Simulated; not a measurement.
# TiMoC2 (R-3m): reference runs

Aim: a first look at TiMoC2 with PBEsol, on the cell as given and on a disturbed one.

All numbers are computed with an electronic-structure code; they aren't measurements. Logs are shortened: lines on timing, memory, paths and dates and some standing lists are left out, and cuts for length are marked.

## 1. The structure

It takes space group R-3m (No. 166, trigonal). The conventional cell has a = 3.064 Å, b = 3.064 Å, c = 15.170 Å, α = 90.00°, β = 90.00°, γ = 120.00°. Mo (site symmetry -3m) has 6 C at 2.19 Å as nearest neighbours. Ti (site symmetry -3m) is surrounded by 6 C at 2.16 Å. C (site symmetry 3m) has 3 Ti at 2.16 Å and 3 Mo at 2.19 Å as nearest neighbours.

The cell comes from a database or a generator and needn't be the stable form of this composition.

## 2. Single point, PBEsol

The input, input.yaml:

```yaml
crystal:
  lattice:
    - [1.5320962146, 0.8845561619, 5.0567002039]
    - [-1.5320962146, 0.8845561619, 5.0567002039]
    - [0.0, -1.7691123239, 5.0567002039]
  atoms:
    - { symbol: Mo, position: [0.5, 0.5, 0.5] }
    - { symbol: Ti, position: [0.0, 0.0, 0.0] }
    - { symbol: C, position: [0.25147, 0.25147, 0.25147] }
    - { symbol: C, position: [0.74853, 0.74853, 0.74853] }
hamiltonian:
  xc: pbesol
  pseudopotentials: { kind: paw }
kpoints:
  mp_grid: { grid: [10, 10, 10] }
scf:
  occupations: { method: fermi_dirac, width: 0.05 }
output:
  forces: true
  stress: true
  eigenvalues: true
```

Potentials or basis: built-in PAW.

Command:

```sh
$ dft run input.yaml --threads 2 --pin off --max-ram 5632MiB --backend cpu --events-out ev --progress --plain --runs-dir out
```

The program printed:

```text
Warning: RAYON_NUM_THREADS=2 ignored (pool sized by the plan → 2); use --threads N
basis.fft_grid_basis auto: the FFT boxes are laid along the combinations [[1, 0, -1], [0, 1, -1], [0, 0, 1]] of the cell's own vectors, 3.064, 3.064 and 5.357 Å long. The dense box has 24×24×36 points. Along the cell's own vectors, as sized, it would have 36×36×36, 2.25 times as many. Of the 12 symmetry operations that the crystal satisfies within crystal.symmetry.tolerance (time reversal apart; of a slab, those that keep its plane) the dense box along the cell's own vectors carries 12, and the one as laid loses 8 of those. basis.fft_grid_basis: typed keeps the cell's own vectors: state it where this run's energies or levels are differenced outside the engine with another run's, or held beside a run that keeps those vectors.
Engine: dft, aarch64-unknown-linux-gnu
Pseudopotentials: kind: paw
Pseudopotential: Mo, paw, valence charge 14, recommended cutoff 420 eV (normal), Mo.paw
Pseudopotential: Ti, paw, valence charge 12, recommended cutoff 420 eV (normal), Ti.paw
Pseudopotential: C, paw, valence charge 4, recommended cutoff 420 eV (normal), C.paw
Functional definition: PBEsol
  exchange = pbesol_x
  correlation = pbesol_c
Crystal: 4 atoms, lattice volume = 41.118 Å³
Basis set: ecut = 420 eV, 803 PW (Γ), FFT grids on a1−a3, a2−a3, a3, exchange–correlation on 48×48×72 points (8 copies of the dense FFT grid, shifted against one another)
Bands: 21, of which v1, the nominal top of the filled ones, is band 17 counted from 1 (16 counted from 0)
Symmetry: 12 space group operations
Space group: R-3m (ITA 166), of the structure as read, at distance tolerance 3.5e-5 Å
k-points: 116 of 1000
Non-local potential: Mo, projectors of the file, l = 0: 3, l = 1: 2, l = 2: 2, l = 3: 1
Non-local potential: Ti, projectors of the file, l = 0: 3, l = 1: 2, l = 2: 3, l = 3: 1
Non-local potential: C, projectors of the file, l = 0: 2, l = 1: 2, l = 2: 1
PAW form: soft (Blöchl's): semilocal exchange-correlation on the pseudo side does not see the compensation charge
PAW frozen core: Mo, regenerated for the run's functional, and the local potential with it (the file was generated under x = pbe(κ = 0.804, μ = 0.2195149727645171), c = pbe(β = 0.06672455060314922))
PAW frozen core: Ti, regenerated for the run's functional, and the local potential with it (the file was generated under x = pbe(κ = 0.804, μ = 0.2195149727645171), c = pbe(β = 0.06672455060314922))
PAW frozen core: C, regenerated for the run's functional, and the local potential with it (the file was generated under x = pbe(κ = 0.804, μ = 0.2195149727645171), c = pbe(β = 0.06672455060314922))
PAW one-centre angular grid: Mo, 590 points (default); XC on 64 Gauss nodes
PAW one-centre angular grid: Ti, 590 points (default); XC on 64 Gauss nodes
PAW one-centre angular grid: C, 110 points (default); XC on 64 Gauss nodes
Initial density: superposition of atomic densities (neutral atoms: chi_scale 0, normalization atom), corrected by the library's trained network
Initial wavefunctions: pseudopotential atomic-orbital guess
Functional: x = pbesol(κ = 0.804, μ = 0.12345679012345678), c = pbesol(β = 0.046)
SCF iter   1: F=—  HF=-7866.828375 eV  |F-HF|=—  |Δ(HF+E_count)|=         —  Δρ=1.22e-2  dr2=7.67e-2  ethr=1.77e-3  ⟨swp⟩=5.1  Hψ=10184  notcnv=0
preconditioner: auto → Kerker (q_TF=auto, 2.643 Å⁻¹)  [metal: Δε(μ)=0.040 eV  Ē_g=7.033 eV  σ=0.050 eV  W_gap=0.20  n_scr=16 (ndim 8)  ℏωp=24.6 eV  f_vac=0.000  D(μ)=1.14/eV (n_scr^D=2)]
SCF iter   2: F=—  HF=-7866.816880 eV  |F-HF|=—  |Δ(HF+E_count)|=   1.15e-2  Δρ=5.79e-3  dr2=1.77e-2  ethr=2.26e-4  ⟨swp⟩=2.0  Hψ=3770  notcnv=0
SCF iter   3: F=—  HF=-7866.813308 eV  |F-HF|=—  |Δ(HF+E_count)|=   3.57e-3  Δρ=6.57e-4  dr2=1.24e-4  ethr=5.20e-5  ⟨swp⟩=2.0  Hψ=3756  notcnv=0
SCF iter   4: F=—  HF=-7866.813291 eV  |F-HF|=—  |Δ(HF+E_count)|=   1.71e-5  Δρ=1.49e-4  dr2=8.63e-6  ethr=3.63e-7  ⟨swp⟩=2.0  Hψ=4057  notcnv=0
SCF iter   5: F=—  HF=-7866.813270 eV  |F-HF|=—  |Δ(HF+E_count)|=   2.08e-5  Δρ=4.28e-5  dr2=7.98e-7  ethr=2.54e-8  ⟨swp⟩=2.1  Hψ=3502  notcnv=0
SCF iter   6: F=-7866.813270 eV  HF=-7866.813270 eV  |F-HF|=3.99e-8  |Δ(HF+E_count)|=   1.51e-7  Δρ=9.52e-6  dr2=6.48e-8  ethr=2.94e-10  ⟨swp⟩=5.4  Hψ=9925  notcnv=0
SCF 1 converged in 6 iterations: F = -7866.813270 eV  dr2 = 6.48e-8
SCF converged after 6 iterations
Free energy (F): -7866.813270 eV
Harris-Foulkes:  -7866.813270 eV  (|F-HF|=3.99e-8)
Internal energy: -7866.804006 eV  (E = F + TS)
E sigma→0 (E₀):  -7866.808638 eV
Entropy (-TS):   -0.009264 eV (-2.316 meV/atom)
Fermi energy:    17.633634 eV
--- Per-component energies (eV) ---
  E_band       = -151.767015
  E_kinetic    = 890.523778
  E_local      = -1629.095184  (includes V_loc(G=0)·N_el)
  E_nonlocal   = 202.958814
  E_hartree    = 590.556279
  E_xc         = -376.964815
  E_vxc        = -471.965516  (∫ρ·V_xc dr)
  E_paw        = -4354.251137  (= ΣΔE_a)
  E_vpaw       = -325.306657  (= ΣTr[D̂ρ^β])
  E_aug_tail   = 0.000196  (compensation charges beyond the density's cutoff)
  E_ewald      = -3190.922822
  E_core_change = 0.390885  (= ΣΔE_core)
  E_smearing   = -0.009264  (= −TS)
  E_closure    = 0.000000  (closes the sum)
  Σ components = -7866.813270   (vs F -7866.813270, Δ=0.00e0)
--- Forces (eV/Å), atoms counted from 1 ---
  atom   1  Mo     0.00000000     0.00000000     0.00000000
  atom   2  Ti     0.00000000     0.00000000    -0.00000000
  atom   3  C     -0.00000000     0.00000000    -0.15766355
  atom   4  C     -0.00000000    -0.00000000     0.15766355
  max |Σ_I F_I| component: 5.55e-17 eV/Å
--- Stress (GPa, compression-positive) ---
       -9.793657       0.000000       0.000000
        0.000000      -9.793657      -0.000000
       -0.000000      -0.000000      -9.371111
  P = ⅓ Tr σ = -9.6528 GPa (-96.528 kbar)
--- Band table (eV; the first three rows and the last of 116) ---
  k-point 0: bands = ["-44.1415", "-39.3641", "-18.2895", "-18.0426", "-18.0426", "-15.8216", "-15.5422", "-15.5422", "4.0604", "7.7465", "10.1501", "12.8146", "12.8146", "16.3401", "16.3401", "16.4146", "17.8859", "17.8859", "17.9678", "18.0564", "18.0564"]
  k-point 1: bands = ["-44.1356", "-39.3593", "-18.2772", "-18.0966", "-18.0548", "-15.8182", "-15.5801", "-15.5506", "4.2826", "7.5730", "10.4165", "12.8750", "12.9445", "15.6892", "16.0064", "16.0788", "16.4605", "17.5727", "18.3944", "18.9264", "19.2778"]
  k-point 2: bands = ["-44.1200", "-39.3470", "-18.2458", "-18.2348", "-18.0865", "-15.8095", "-15.6783", "-15.5725", "4.8898", "7.2296", "11.0399", "12.9462", "13.2598", "14.0107", "15.1539", "15.3791", "16.5036", "17.8229", "18.9188", "19.1986", "19.2635"]
  k-point 115: bands = ["-44.1413", "-39.3646", "-18.2606", "-18.0424", "-18.0424", "-15.8630", "-15.5426", "-15.5426", "5.2370", "5.6491", "12.6978", "13.4989", "13.4989", "13.7070", "14.9408", "14.9408", "17.0163", "17.0163", "18.5710", "18.5710", "19.0245"]
```

Wall time 2.6 s (2 threads of Arm Neoverse V2, shared host); peak memory 0.38 GiB.

Results:

| Quantity | Value |
| --- | --- |
| Free energy | -7866.8133 eV |
| Pressure | -9.7 GPa |
| Largest force | 0.158 eV/Å |
| Band gap on the k mesh | none (metal or under the smearing width) |

Forces on the atoms (eV/Å):
```
Mo   0.000  0.000  0.000
Ti   0.000  0.000  0.000
C    0.000  0.000 -0.158
C    0.000  0.000  0.158
```

Caveat: the PAW data sets come from PBE, with cores solved anew for the run's functional, which leaves a small shift of forces and pressure.

## 3. Single point, PBEsol (atoms moved at random, drawn with an rms of 0.05 Å)

The input, input.yaml:

```yaml
crystal:
  lattice:
    - [1.5320962146, 0.8845561619, 5.0567002039]
    - [-1.5320962146, 0.8845561619, 5.0567002039]
    - [0.0, -1.7691123239, 5.0567002039]
  atoms:
    - { symbol: Mo, position: [0.510875, 0.486705, 0.500947] }
    - { symbol: Ti, position: [0.003062, -0.01167, 0.012321] }
    - { symbol: C, position: [0.262044, 0.242514, 0.250663] }
    - { symbol: C, position: [0.722204, 0.758484, 0.763312] }
hamiltonian:
  xc: pbesol
  pseudopotentials: { kind: paw }
kpoints:
  mp_grid: { grid: [10, 10, 10] }
scf:
  occupations: { method: fermi_dirac, width: 0.05 }
output:
  forces: true
  stress: true
  eigenvalues: true
```

Potentials or basis: built-in PAW.

Command:

```sh
$ dft run input.yaml --threads 2 --pin off --max-ram 5632MiB --backend cpu --events-out ev --progress --plain --runs-dir out
```

It took 16 s on 2 threads of Arm Neoverse V2, shared host; peak memory 0.68 GiB.

It converged, with:

```yaml
Free_energy: -7866.7548 eV
Pressure: -9.1 GPa
Largest_force: 1.169 eV/Å
Band_gap_on_the_k_mesh: none (metal or under the smearing width)
```

Forces on the atoms (eV/Å):
```
Mo  -0.419 -0.051  0.201
Ti  -0.437 -0.001 -0.248
C   -0.213 -0.289 -0.274
C    1.070  0.341  0.322
```

Stress tensor (GPa, compression positive):
```
-9.44 -0.18 -0.23
-0.18 -9.31 -0.02
-0.23 -0.02 -8.66
```

Levels at points of the mesh, in eV from the Fermi level:
```csv
k point,band 13,band 14,band 15,band 16,band 17,band 18,band 19,band 20,band 21
"(0.00, 0.00, 0.00)",-4.77,-1.40,-1.26,-1.23,-0.09,0.19,0.47,0.58,0.68
"(0.00, 0.00, -0.50)",-4.96,-4.00,-3.74,-2.87,-0.68,0.44,1.45,2.45,2.60
"(0.00, -0.50, 0.00)",-4.95,-3.95,-3.80,-2.90,-0.68,0.48,1.45,2.45,2.60
"(0.00, -0.50, -0.50)",-4.79,-4.28,-3.58,-1.20,-1.07,1.29,1.62,1.68,2.41
"(-0.50, 0.00, 0.00)",-5.06,-4.15,-3.62,-2.74,-0.58,0.36,1.45,2.46,2.64
"(-0.50, 0.00, -0.50)",-4.70,-4.29,-3.71,-1.16,-1.05,1.30,1.55,1.66,2.43
"(-0.50, -0.50, 0.00)",-4.70,-4.29,-3.70,-1.18,-1.02,1.30,1.56,1.66,2.42
"(-0.50, -0.50, -0.50)",-4.12,-3.80,-2.75,-2.68,-0.70,-0.50,0.89,1.01,1.34
```

Caveat: the PAW data sets come from PBE, with cores solved anew for the run's functional, which leaves a small shift of forces and pressure.
